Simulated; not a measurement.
**LuTe: response to strain**

LuTe is deformed so: zz strain of -2 %. What stress and forces result, by LAPW, PAW and all-electron datasets made for the crystal?

Computed with an electronic-structure code (DFT PBEsol, scalar-relativistic, unless a step's input says otherwise).

### Step 1. The starting structure

Symmetry: Fm-3m, No. 225, cubic system. Conventional cell: a = 5.961 Å, b = 5.961 Å, c = 5.961 Å, α = 90.00°, β = 90.00°, γ = 90.00°. Lu (site symmetry m-3m) is surrounded by 6 Te at 2.98 Å. Te (site symmetry m-3m) has 6 Lu at 2.98 Å as nearest neighbours.

Coordinates:

```
CELL_PARAMETERS angstrom
0.00000 2.98050 2.98050
2.98050 0.00000 2.98050
2.98050 2.98050 0.00000
ATOMIC_POSITIONS crystal
Lu 0.00000 0.00000 0.00000
Te 0.50000 0.50000 0.50000
```

Atoms are numbered in the order of the input: Lu1, Te2.

### Step 2. The deformed structure

Space group Fm-3m before, I4/mmm after.

### Step 3. LAPW, all electrons

input.yaml

```yaml
crystal:
  lattice:
    - [0.0, 2.9805, 2.92089]
    - [2.9805, 0.0, 2.92089]
    - [2.9805, 2.9805, 0.0]
  atoms:
    - { symbol: Lu, position: [0.0, 0.0, 0.0] }
    - { symbol: Te, position: [0.5, 0.5, 0.5] }
kpoints:
  mp_grid: { grid: [12, 12, 12] }
  band_path:
    path:
      - [0.0, 0.0, 0.0]
      - [0.0, 0.5, 0.5]
      - [0.25, 0.75, 0.5]
      - [0.0, 0.5, 0.0]
      - [0.0, 0.0, 0.0]
      - [0.5, 0.5, 0.0]
      - [0.3801541025, 0.6198458975, 0.0]
      - [-0.3801541025, 0.3801541025, 0.0]
      - [0.0, 0.0, 0.0]
    npoints: 5
scf:
  occupations: { method: fermi_dirac, width: 0.03 }
hamiltonian:
  xc: pbesol
  pseudopotentials: { kind: all_electron, lapw: { basis_error: 0.001 } }
output:
  forces: true
  stress: true
  eigenvalues: true
```

Run with:

```bash
$ dft run input.yaml --threads 1 --pin off --max-ram 3072MiB --backend cpu --events-out ev --progress --plain --runs-dir out
```

The program printed, shortened:

```text
LAPW: plane waves up to 7.975 Å⁻¹, error target 1.0e-3 eV per atom; small_component_spin mean_spin; Te in spheres of 1.415 Å, 24 of its electrons in bands, Dirac shells []; Lu in spheres of 1.506 Å, 35 of its electrons in bands, Dirac shells []
[...]
Pseudopotentials: kind: all_electron
Pseudopotential: Lu, LAPW, valence charge 35, Koelling and Harmon's equation, gaussian nucleus
Pseudopotential: Te, LAPW, valence charge 24, Koelling and Harmon's equation, gaussian nucleus
Functional definition: PBEsol
[...]
Crystal: 2 atoms, lattice volume = 51.895 Å³
Basis set: ecut = 242.28706151711918 eV, 443 PW (Γ), exchange–correlation at level 2
Bands: 36, of which v1, the nominal top of the filled ones, is band 30 counted from 1 (29 counted from 0)
Symmetry: 16 space group operations
Space group: I4/mmm (ITA 139), of the structure as read, at distance tolerance 3.7e-5 Å
k-points: 163 of 1728
[...]
SCF iter   1: F=—  HF=-580930.364856 eV  |F-HF|=—  |Δ(HF+E_count)|=         —  Δρ=1.31e-2  dr2=1.68e-1  ethr=2.84e-4  ⟨swp⟩=2.9  Hψ=37407  notcnv=0
[...]
the basis was enlarged: its passes take 45.1 KiB over the memory plan, 1 of 1 planned eigensolver slots
[...]
SCF iter  10: F=-580930.293695 eV  HF=-580930.293695 eV  |F-HF|=2.68e-9  |Δ(HF+E_count)|=   2.13e-8  Δρ=5.00e-6  dr2=1.89e-8  ethr=6.23e-10  ⟨swp⟩=2.0  Hψ=17569  notcnv=0
[...]
NSCF: frozen V_eff on 41 k-points
SCF converged after 10 iterations
Free energy (F): -580930.293695 eV
[...]
E sigma→0 (E₀):  -580930.292804 eV
Entropy (-TS):   -0.001782 eV (-0.891 meV/atom)
Fermi energy:    17.308894 eV
[...]
--- Forces (eV/Å), atoms counted from 1 ---
  atom   1  Lu    -0.00000000     0.00000000     0.00000000
  atom   2  Te     0.00000000     0.00000000    -0.00000000
[...]
--- Stress (GPa, compression-positive) ---
       -0.182303       0.000000       0.000000
        0.000000      -0.182303       0.000000
        0.000000       0.000000       4.021439
  P = ⅓ Tr σ = 1.2189 GPa (12.189 kbar)
--- Band table (eV; the first three rows and the last of 163) ---
[...]
```

Wall time 73 s (1 thread of Arm Neoverse V2, shared host); peak memory 0.77 GiB.

Read from it: pressure 1.22 GPa; no gap.

### Step 4. PAW with frozen cores

input.yaml

```yaml
crystal:
  lattice:
    - [0.0, 2.9805, 2.92089]
    - [2.9805, 0.0, 2.92089]
    - [2.9805, 2.9805, 0.0]
  atoms:
    - { symbol: Lu, position: [0.0, 0.0, 0.0] }
    - { symbol: Te, position: [0.5, 0.5, 0.5] }
kpoints:
  mp_grid: { grid: [12, 12, 12] }
scf:
  occupations: { method: fermi_dirac, width: 0.03 }
hamiltonian:
  xc: pbesol
  pseudopotentials: { kind: paw }
output:
  forces: true
  stress: true
  eigenvalues: true
  efg: { contact_densities: true }
```

Run with:

```bash
$ dft run input.yaml --threads 1 --pin off --max-ram 3072MiB --backend cpu --events-out ev --progress --plain --runs-dir out
```

The program printed, shortened:

```text
Te, Lu: output.efg is read without spin–orbit coupling, which moves field gradients at and beside such atoms by some per cent and up to a factor of two; PAW files take it under magnetization.noncollinear and magnetization.spin_orbit
[...]
Pseudopotentials: kind: paw
Pseudopotential: Lu, paw, valence charge 25, recommended cutoff 420 eV (normal)
Pseudopotential: Te, paw, valence charge 16, recommended cutoff 420 eV (normal)
[... 1 set-up line as earlier in the session ...]
[...]
Crystal: 2 atoms, lattice volume = 51.895 Å³
Basis set: ecut = 420 eV, 973 PW (Γ), exchange–correlation on 60×60×60 points (8 copies of the dense FFT grid, shifted against one another)
Bands: 25, of which v1, the nominal top of the filled ones, is band 21 counted from 1 (20 counted from 0)
[... 2 set-up lines as earlier in the session ...]
k-points: 163 of 1728
[...]
Free energy (F): -21515.206503 eV
[...]
E sigma→0 (E₀):  -21515.205612 eV
Entropy (-TS):   -0.001782 eV (-0.891 meV/atom)
Fermi energy:    15.277533 eV
[...]
--- Forces (eV/Å), atoms counted from 1 ---
  atom   1  Lu    -0.00000000     0.00000000    -0.00000000
  atom   2  Te     0.00000000     0.00000000     0.00000000
[...]
--- Stress (GPa, compression-positive) ---
       -0.201534       0.000000       0.000000
        0.000000      -0.201534       0.000000
        0.000000       0.000000       4.000523
  P = ⅓ Tr σ = 1.1992 GPa (11.992 kbar)
--- PAW observables at the nuclei: V_zz in 10²¹ V/m², potentials from the cell's mean, atoms counted from 1 ---
  atom   1  Lu V_zz =    -3.934165   η = 0.0000   by run symmetry: allowed
            electrostatic potential = -13870.261798 V   contact ρ = 6955979.175809 e/Å³
  atom   2  Te V_zz =    -2.926190   η = 0.0000   by run symmetry: allowed
            electrostatic potential = -8652.858328 V   contact ρ = 1466613.921979 e/Å³
--- Band table (eV; the first three rows and the last of 163) ---
[... band rows left out ...]
[...]
```

Run time: 16 s. Hardware: 1 thread of Arm Neoverse V2, shared host; peak memory 0.52 GiB.

This run gives: pressure 1.20 GPa; no gap; Vzz Lu1 -3.93 (η = 0.00), Te2 -2.93 (η = 0.00) (10²¹ V/m²).

### Step 5. Datasets made for this crystal

Changes to input.yaml since step 4:

```diff
@@ -14,3 +14,3 @@
   xc: pbesol
-  pseudopotentials: { kind: paw }
+  pseudopotentials: { kind: all_electron, datasets: crystal }
 output:
```

Run with:

```bash
$ dft run input.yaml --threads 1 --pin off --max-ram 3072MiB --backend cpu --events-out ev --progress --plain --runs-dir out
```

The program printed, shortened:

```text
[...]
band count auto-derived: 22 (N_el = 31.0; filled up to band 16; 20 by the electrons, moments and atoms)
Te, Lu: output.efg is read without spin–orbit coupling, which moves field gradients at and beside such atoms by some per cent and up to a factor of two; PAW files take it under magnetization.noncollinear and magnetization.spin_orbit
[...]
[... 1 set-up line as earlier in the session ...]
Pseudopotential: Lu, paw, valence charge 25, recommended cutoff 340 eV (normal), Koelling and Harmon's equation, gaussian nucleus
Pseudopotential: Te, paw, valence charge 16, recommended cutoff 340 eV (normal), Koelling and Harmon's equation, gaussian nucleus
[... 1 set-up line as earlier in the session ...]
[...]
Crystal: 2 atoms, lattice volume = 51.895 Å³
Basis set: ecut = 340 eV, 733 PW (Γ), exchange–correlation on 54×54×54 points (8 copies of the dense FFT grid, shifted against one another)
[...]
--- Stress (GPa, compression-positive) ---
       -0.184685       0.000000       0.000000
        0.000000      -0.184685      -0.000000
        0.000000       0.000000       4.018713
  P = ⅓ Tr σ = 1.2164 GPa (12.164 kbar)
  It holds what live shells' own plane waves past their cutoff add
--- PAW observables at the nuclei: V_zz in 10²¹ V/m², potentials from the cell's mean, atoms counted from 1 ---
  atom   1  Lu V_zz =    -4.242365   η = 0.0000   by run symmetry: allowed
            electrostatic potential = -13867.595937 V   contact ρ = 6952858.248183 e/Å³
  atom   2  Te V_zz =    -2.909956   η = 0.0000   by run symmetry: allowed
            electrostatic potential = -8650.852850 V   contact ρ = 1466439.660064 e/Å³
--- Band table (eV; the first three rows and the last of 163) ---
  k-point 0: bands = ["-40.1222", "-10.8238", "-10.8215", "-10.8215", "3.3139", "11.0048", "11.0058", "11.0058", "11.0811", "11.1037", "11.1037", "11.1053", "15.1622", "15.1622", "15.1982", "16.9493", "16.9493", "17.1204", "17.7172", "17.7655"]
[...]
```

It took 59 s on 1 thread of Arm Neoverse V2, shared host; peak memory 1.4 GiB.

Result: pressure 1.22 GPa; no gap; Vzz Lu1 -4.24 (η = 0.00), Te2 -2.91 (η = 0.00) (10²¹ V/m²).

### Step 6. Side by side

Stress (GPa, compression positive):

```
          method     xx     yy    zz    yz    xz    xy
            LAPW  -0.18  -0.18  4.02  0.00  0.00  0.00
             PAW  -0.20  -0.20  4.00  0.00  0.00  0.00
crystal datasets  -0.18  -0.18  4.02  0.00  0.00  0.00
```

```
          method  pressure (GPa)  Vzz Lu1 (10²¹ V/m²)  Vzz Te2 (10²¹ V/m²)  SCF cycles, all passes
            LAPW            1.22                    –                    –                      10
             PAW            1.20                -3.93                -2.93                       8
crystal datasets            1.22                -4.24                -2.91                      10
```

### Step 7. Results

| quantity | value |
| --- | --- |
| pressure | LAPW 1.22, PAW 1.20, crystal datasets 1.22 GPa |
| largest shear or deviatoric stress (LAPW) | 2.80 GPa |

The largest part of the stress beyond the pressure is 2.80 GPa in size, in the zz component; the atoms are carried along and not relaxed. No run of the undeformed cell stands beside it, so the pressure holds what the given cell had before the change. PAW: stress within 0.02 GPa of LAPW. Crystal datasets: stress within 0.01 GPa of LAPW. Spin-orbit coupling is left out, though the cell holds Lu; in elements this heavy it can shift bands and gaps by tenths of an eV.
